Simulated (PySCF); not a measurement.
# SiCl3(SeBu): geometry, NMR shifts and electronic excitations

Aim: predict the NMR shifts and electronic excitations of SiCl3(SeBu) (`CCCC[Se][Si](Cl)(Cl)Cl`).

Programs: PySCF 2.14.0, with density-fitted response routines of our own. Each step states its level of theory. These are calculated values for one molecule in the gas phase, unless marked as measured. Atoms count from 0, in the outputs and in this text.

**1. Starting geometry**

18 atoms, charge 0, multiplicity 1; geometry from: GFN2-xTB.

Bonds of the start (Å): C0–C1 1.52, C1–C2 1.53, C2–C3 1.52, C3–Se4 1.99, Se4–Si5 2.28, Si5–Cl6 2.03, Si5–Cl7 2.02, Si5–Cl8 2.03, C0–H9 1.09, C0–H10 1.09, C0–H11 1.09, C1–H12 1.09, C1–H13 1.09, C2–H14 1.09, C2–H15 1.09, C3–H16 1.09, C3–H17 1.09.

**2. Optimising the geometry at PBE0-D3(BJ)/def2-SVP**

The job: settings as JSON, then the geometry in Å.

```
{"job": {"xc": "PBE0", "basis": "def2-SVP", "d3": "d3bj", "grid": 1, "kind": "geom"}, "charge": 0, "multiplicity": 1}
C     -2.252848    -1.059755    -0.575822
C     -1.475907     0.052764     0.114500
C     -0.391115     0.628263    -0.790076
C      0.487323     1.650092    -0.093101
Se     1.492858     0.941785     1.468464
Si     2.735584    -0.668915     0.449908
Cl     1.693594    -2.371178     0.082507
Cl     4.261931    -1.114969     1.693548
Cl     3.456041    -0.009817    -1.328608
H     -1.588118    -1.880264    -0.837160
H     -3.030057    -1.444681     0.079574
H     -2.720886    -0.692777    -1.486820
H     -1.010230    -0.343442     1.020503
H     -2.157924     0.851053     0.414624
H      0.224746    -0.184491    -1.180911
H     -0.857551     1.124485    -1.645698
H      1.231812     2.061363    -0.775273
H     -0.108012     2.466802     0.319146
```

**Question.** This job is followed by: GIAO PBE0/pcSseg-1 NMR shielding, non-relativistic, gas phase; TDDFT PBE0/def2-SVPD, vertical, gas phase, core orbitals frozen in the response; GIAO PBE/pcSseg-1 NMR shielding, non-relativistic, gas phase. Predict these results of the whole session: point group; rotational constants (main isotopes); 13C shifts against TMS (PBE0/pcSseg-1); 1H shifts against TMS (PBE0/pcSseg-1, means over atoms taken as alike); 77Se shifts against Me2Se (PBE0/pcSseg-1); 29Si shifts against TMS (PBE0/pcSseg-1); 35Cl shifts against HCl (PBE0/pcSseg-1, means over atoms taken as alike); lowest singlet (PBE0/def2-SVPD); brightest single state of those computed; lowest triplet; vertical ionisation energy (ΔSCF); range of the shift of Cl6.

As calculated:

| quantity | value |
| --- | --- |
| point group | C1 |
| rotational constants (main isotopes) | 0.77, 0.46, 0.40 GHz |
| 13C shifts against TMS (PBE0/pcSseg-1) | 37.1, 34.4, 23.2, 15.4 ppm |
| 1H shifts against TMS (PBE0/pcSseg-1, means over atoms taken as alike) | 2.82, 1.52, 1.47, 1.03 ppm |
| 77Se shifts against Me2Se (PBE0/pcSseg-1) | 45 ppm |
| 29Si shifts against TMS (PBE0/pcSseg-1) | 47.0 ppm |
| 35Cl shifts against HCl (PBE0/pcSseg-1, means over atoms taken as alike) | 194 ppm |
| measured, and computed on the same scale | Si5 δ -12.1, 47.0; Se4 δ 63, 45 ppm |
| lowest singlet (PBE0/def2-SVPD) | 4.75 eV (261 nm), f = 0.004 |
| brightest single state of those computed | state 7, 6.95 eV, f = 0.128 |
| lowest triplet | 4.37 eV |
| vertical ionisation energy (ΔSCF) | 9.01 eV |
| range of the shift of Cl6 | 194 to 228 ppm |

What this shows: Over 5 steps the energy fell by 0.083 eV; of the close pairs, Se4–Si5 changed most, 2.275 to 2.238 Å. At PBE0/pcSseg-1: The widest tensor belongs to Se4: span 650 ppm, with a paramagnetic part of -1277 ppm. The one measured 29Si shift is missed by +59.1 ppm (computed less measured, unscaled). The one measured 77Se shift is missed by -18 ppm (computed less measured, unscaled). Vibration, temperature and solvent are missing from the calculation, and it holds one conformer, so part of the miss against the measured shifts is not the functional's. The first singlet state (HOMO→LUMO 0.94) lies at 4.75 eV and is weak; of the 10 states computed, the strongest absorption comes from state 7 at 6.95 eV. The lowest triplet lies 0.37 eV below the lowest singlet (triplets in Tamm-Dancoff, singlets in full TDDFT). ΔSCF puts the ionisation energy at 9.01 eV, 1.80 eV above −ε(HOMO). Across the 2 runs the shift of Cl6 (with its like atoms) moves most, between 194 (PBE0/pcSseg-1) and 228 ppm (PBE/pcSseg-1). Spin-orbit coupling is left out, which matters for shieldings and couplings at and beside the heavy atoms.

**Sources of the measured values.**

U. Herzog, Habilitationsschrift, TU Bergakademie Freiberg, 2002/2003 reports, for a solution: 29Si shift of Si5 against TMS -12.1 ppm; 77Se shift of Se4 against Me2Se 63 ppm.

Wall-clock times with 18 atoms in the input: PBE0/pcSseg-1 NMR shielding, 64 s; PBE/pcSseg-1 NMR shielding, 73 s; PBE0-D3(BJ)/def2-SVP geometry optimisation, 3.2 min; TDDFT PBE0/def2-SVPD, 3.4 min. They ran on one thread (processor not recorded). The times give a sense of scale, and aren't a controlled comparison.
